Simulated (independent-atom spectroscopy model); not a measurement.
# VCrO4: spectra and optical constants from atomic data

Ahead of a measurement on VCrO4, estimate its attenuation of X-rays, its X-ray refractive index, its core-loss edges and its thin-foil X-ray spectrum.

The numbers are computed with independent-atom spectroscopy model (version 2): independent atoms, textbook formulas over atomic cross sections; no chemical shifts or fine structure; level and line energies, yields and scattering factors come from tables.

## (1) Composition and density

* formula: VCrO4
* density: 4.059 g/cm³ (from a deposited cell)
* molar mass: 166.93 g/mol
* atoms per volume: 87.9 per nm³

| element | atoms (%) | mass (%) |
| --- | --- | --- |
| V | 16.7 | 30.5 |
| Cr | 16.7 | 31.1 |
| O | 66.7 | 38.3 |

## (2) Mass attenuation

Model: mass attenuation by the mixture rule over the Elam, Ravel and Sieber tables (photoabsorption, coherent and incoherent scattering); narrow-beam half-value layer.

Settings:

```json
{
  "elements": ["V", "Cr", "O"],
  "counts": [1, 1, 4],
  "density": 4.059,
  "photon_energy": [4.85, 17.48, 30, 35.8, 40, 80, 140.5, 300, 511]
}
```

Units: density in g/cm³, photon_energy in keV.

The script writes no log. Its result record:

```text
{
  "status": "converged",
  "mass_attenuation [cm^2/g]": [87.476, 17.629, 3.8473, 2.3553, 1.7428, 0.3505, 0.16822, 0.10577, 0.083082],
  "half_value_layer [mm]": [0.019522, 0.096865, 0.44387, 0.72504, 0.97983, 4.8722, 10.151, 16.146, 20.554],
  "photo_share [%]": [98.183, 97.183, 91.984, 88.558, 85.684, 50.93, 18.452, 2.928, 0.8479],
  "coherent_share [%]": [1.7419, 2.0979, 4.3489, 5.3511, 6.0368, 9.2626, 6.8537, 2.5373, 1.1323],
  "incoherent_share [%]": [0.074873, 0.71875, 3.6676, 6.0913, 8.2796, 39.807, 74.695, 94.535, 98.02]
}
```

With the share that passes 1 mm:

| energy (keV) | μ/ρ (cm²/g) | μ (1/cm) | half-value layer (mm) | through 1 mm |
| --- | --- | --- | --- | --- |
| 4.850 | 87.5 | 355 | 0.0195 | < 1e-13 |
| 17.48 | 17.6 | 71.6 | 0.0969 | 7.8e-04 |
| 30.00 | 3.85 | 15.6 | 0.444 | 0.21 |
| 35.80 | 2.36 | 9.56 | 0.725 | 0.38 |
| 40.00 | 1.74 | 7.07 | 0.980 | 0.49 |
| 80.00 | 0.350 | 1.42 | 4.87 | 0.87 |
| 140.5 | 0.168 | 0.683 | 10.2 | 0.93 |
| 300.0 | 0.106 | 0.429 | 16.1 | 0.96 |
| 511.0 | 0.0831 | 0.337 | 20.6 | 0.97 |

## (3) X-ray refractive index

Model: refractive index n = 1 - delta + i beta from Henke atomic scattering factors, independent atoms (rough under about 100 eV); 1/e length of the intensity, critical angle sqrt(2 delta) where beta is under 0.3 delta.

Settings:

```json
{
  "elements": ["V", "Cr", "O"],
  "counts": [1, 1, 4],
  "density": 4.059,
  "photon_energy": [91.84, 168.0, 308.0, 1253.6, 1486.7, 6403.8, 6540.0, 6930.3, 9251.7, 11800.0]
}
```

Units: density in g/cm³, photon_energy in eV.

The script writes no log. Its result record:

```text
{
  "status": "converged",
  "delta": [0.053318, 0.017785, 0.0054214, 0.00051207, 0.00036657, 1.883e-05, 1.8168e-05, 1.6373e-05, 9.3893e-06, 5.7896e-06],
  "beta": [0.02601, 0.005576, 0.00095524, 0.00010873, 5.9207e-05, 1.6893e-06, 1.5677e-06, 1.2751e-06, 4.4288e-07, 1.769e-07],
  "attenuation_length [um]": [0.041303, 0.10532, 0.33534, 0.72382, 1.1209, 9.1203, 9.6233, 11.165, 24.079, 47.266],
  "critical_angle [deg]": ["-", "-", 5.9661, 1.8336, 1.5514, 0.35162, 0.34537, 0.32787, 0.24829, 0.19497],
  "electron_density [1/A^3]": 1.1567
}
```

The same by photon energy:

| energy (eV) | λ (nm) | δ | β | β/δ | 1/e length (μm) |
| --- | --- | --- | --- | --- | --- |
| 91.840 | 13.50 | 0.0533 | 0.0260 | 0.49 | 0.0413 |
| 168.00 | 7.380 | 0.0178 | 0.00558 | 0.31 | 0.105 |
| 308.00 | 4.025 | 0.00542 | 9.55e-04 | 0.18 | 0.335 |
| 1253.6 | 0.9890 | 5.12e-04 | 1.09e-04 | 0.21 | 0.724 |
| 1486.7 | 0.8340 | 3.67e-04 | 5.92e-05 | 0.16 | 1.12 |
| 6403.8 | 0.1936 | 1.88e-05 | 1.69e-06 | 0.090 | 9.12 |
| 6540.0 | 0.1896 | 1.82e-05 | 1.57e-06 | 0.086 | 9.62 |
| 6930.3 | 0.1789 | 1.64e-05 | 1.28e-06 | 0.078 | 11.2 |
| 9251.7 | 0.1340 | 9.39e-06 | 4.43e-07 | 0.047 | 24.1 |
| 11800 | 0.1051 | 5.79e-06 | 1.77e-07 | 0.031 | 47.3 |

## (4) Core-loss edges

Model: core-loss signal of a thin specimen = atoms x partial cross section (first Born, Dirac-Hartree-Slater continuum), each subshell from its own tabulated edge; single scattering, no white lines; K, p, d and f edges from 35 to 3200 eV, the lower partner alone where a pair is split widely.

Settings:

```json
{
  "elements": ["V", "Cr", "O"],
  "counts": [1, 1, 4],
  "density": 4.059,
  "beam_energy": 100,
  "collection_angle": 50,
  "window": 200
}
```

Units: density in g/cm³, beam_energy in keV, collection_angle in mrad, window in eV.

The script writes no log. Its result record:

```text
{
  "status": "converged",
  "edge_element": ["V", "Cr", "V", "O", "Cr"],
  "edge_name": ["M23", "M23", "L23", "K", "L23"],
  "edge_energy [eV]": [37.2, 42.2, 512.1, 532.0, 574.1],
  "edge_cross_section [b]": [161960.0, 161290.0, 16234.0, 4599.4, 13717.0],
  "edge_signal [% of strongest]": [100.0, 99.588, 10.023, 11.359, 8.4692]
}
```

Spectrum (EELS), without widths or background.

```
 V M23 37.20       100 ################################
Cr M23 42.20      99.6 ################################
 V L23 512.1      10.0 #########
   O K 532.0      11.4 ##########
Cr L23 574.1      8.47 #######
```
(bars on a logarithmic scale, % of the strongest)

## (5) X-ray lines from a thin foil

Model: thin-foil X-ray emission: photons = atoms x relativistic binary-encounter-Bethe cross section (averaged denominator) with Coster-Kronig feeding x tabulated yield and branching; no absorption or detector response; main K, L (from Ca) and M (from Gd) lines over 0.5 percent, close pairs merged.

Settings:

```json
{
  "elements": ["V", "Cr", "O"],
  "counts": [1, 1, 4],
  "density": 4.059,
  "beam_energy": 100.0,
  "range_end": 10
}
```

Units: density in g/cm³, beam_energy in keV, range_end in keV.

The script writes no log. Its result record:

```text
{
  "status": "converged",
  "line_element": ["V", "V", "Cr", "Cr", "V", "V", "O", "Cr", "Cr", "V", "Cr", "V", "Cr", "V", "Cr"],
  "line_name": ["Ll", "Ln", "Ll", "Ln", "La1+2", "Lb1", "Ka1+2", "La1+2", "Lb1", "Lb3+4", "Lb3+4", "Ka1+2", "Ka1+2", "Kb1+3", "Kb1+3"],
  "line_energy [keV]": [0.4464, 0.454, 0.5004, 0.5096, 0.5107, 0.5183, 0.5249, 0.5722, 0.5814, 0.5904, 0.6521, 4.9496, 5.4116, 5.4273, 5.9467],
  "line_intensity [% of strongest]": [4.7704, 1.5887, 4.1023, 1.2158, 18.989, 6.6304, 100.0, 25.782, 8.0784, 1.6643, 1.809, 45.644, 45.366, 6.0134, 5.8372]
}
```

Spectrum (EDX), without widths or background.

```
    V Lℓ 0.4464      4.77 ##
    V Lη 0.4540      1.59 #
   Cr Lℓ 0.5004      4.10 #
   Cr Lη 0.5096      1.22 
 V Lα1+2 0.5107      19.0 ######
   V Lβ1 0.5183      6.63 ##
 O Kα1+2 0.5249       100 ################################
Cr Lα1+2 0.5722      25.8 ########
  Cr Lβ1 0.5814      8.08 ###
 V Lβ3+4 0.5904      1.66 #
Cr Lβ3+4 0.6521      1.81 #
  V Kα1+2 4.950      45.6 ###############
 Cr Kα1+2 5.412      45.4 ###############
  V Kβ1+3 5.427      6.01 ##
 Cr Kβ1+3 5.947      5.84 ##
```
(% of the strongest)

## (6) What came out

| quantity | value |
| --- | --- |
| half-value layer at 4.850 and 511.0 keV | 0.0195 and 20.6 mm |
| δ, β at 11800 eV | 5.79e-06, 1.77e-07 |
| 1/e length at 11800 eV | 47.3 μm |
| critical angle there | 0.195° |
| strongest loss edge | V M23, 37.20 eV |
| strongest thin-foil line | O Kα1+2, 0.5249 keV |

What this shows: Absorption leads at 80.00 keV and Compton scattering from 140.5 keV on. The 1/e length at 11800 eV is 1100 times that at 91.84 eV. The strongest feature of the loss spectrum is V M23 at 37.20 eV. With 17 % of the atoms, V carries 48 % of the listed signal. Cr M23 follows closely at 100 %. V M23 and Cr M23 lie only 5.0 eV apart and may overlap, as may others. In the thin-foil spectrum the strongest is O Kα1+2 at 0.5249 keV; O gives 36 % of the summed signal with 67 % of the atoms. O Kα1+2 and Cr Lα1+2 lie only 47 eV apart and may overlap, as may others. Independent atoms give no chemical shifts, near-edge structure or detector effects.
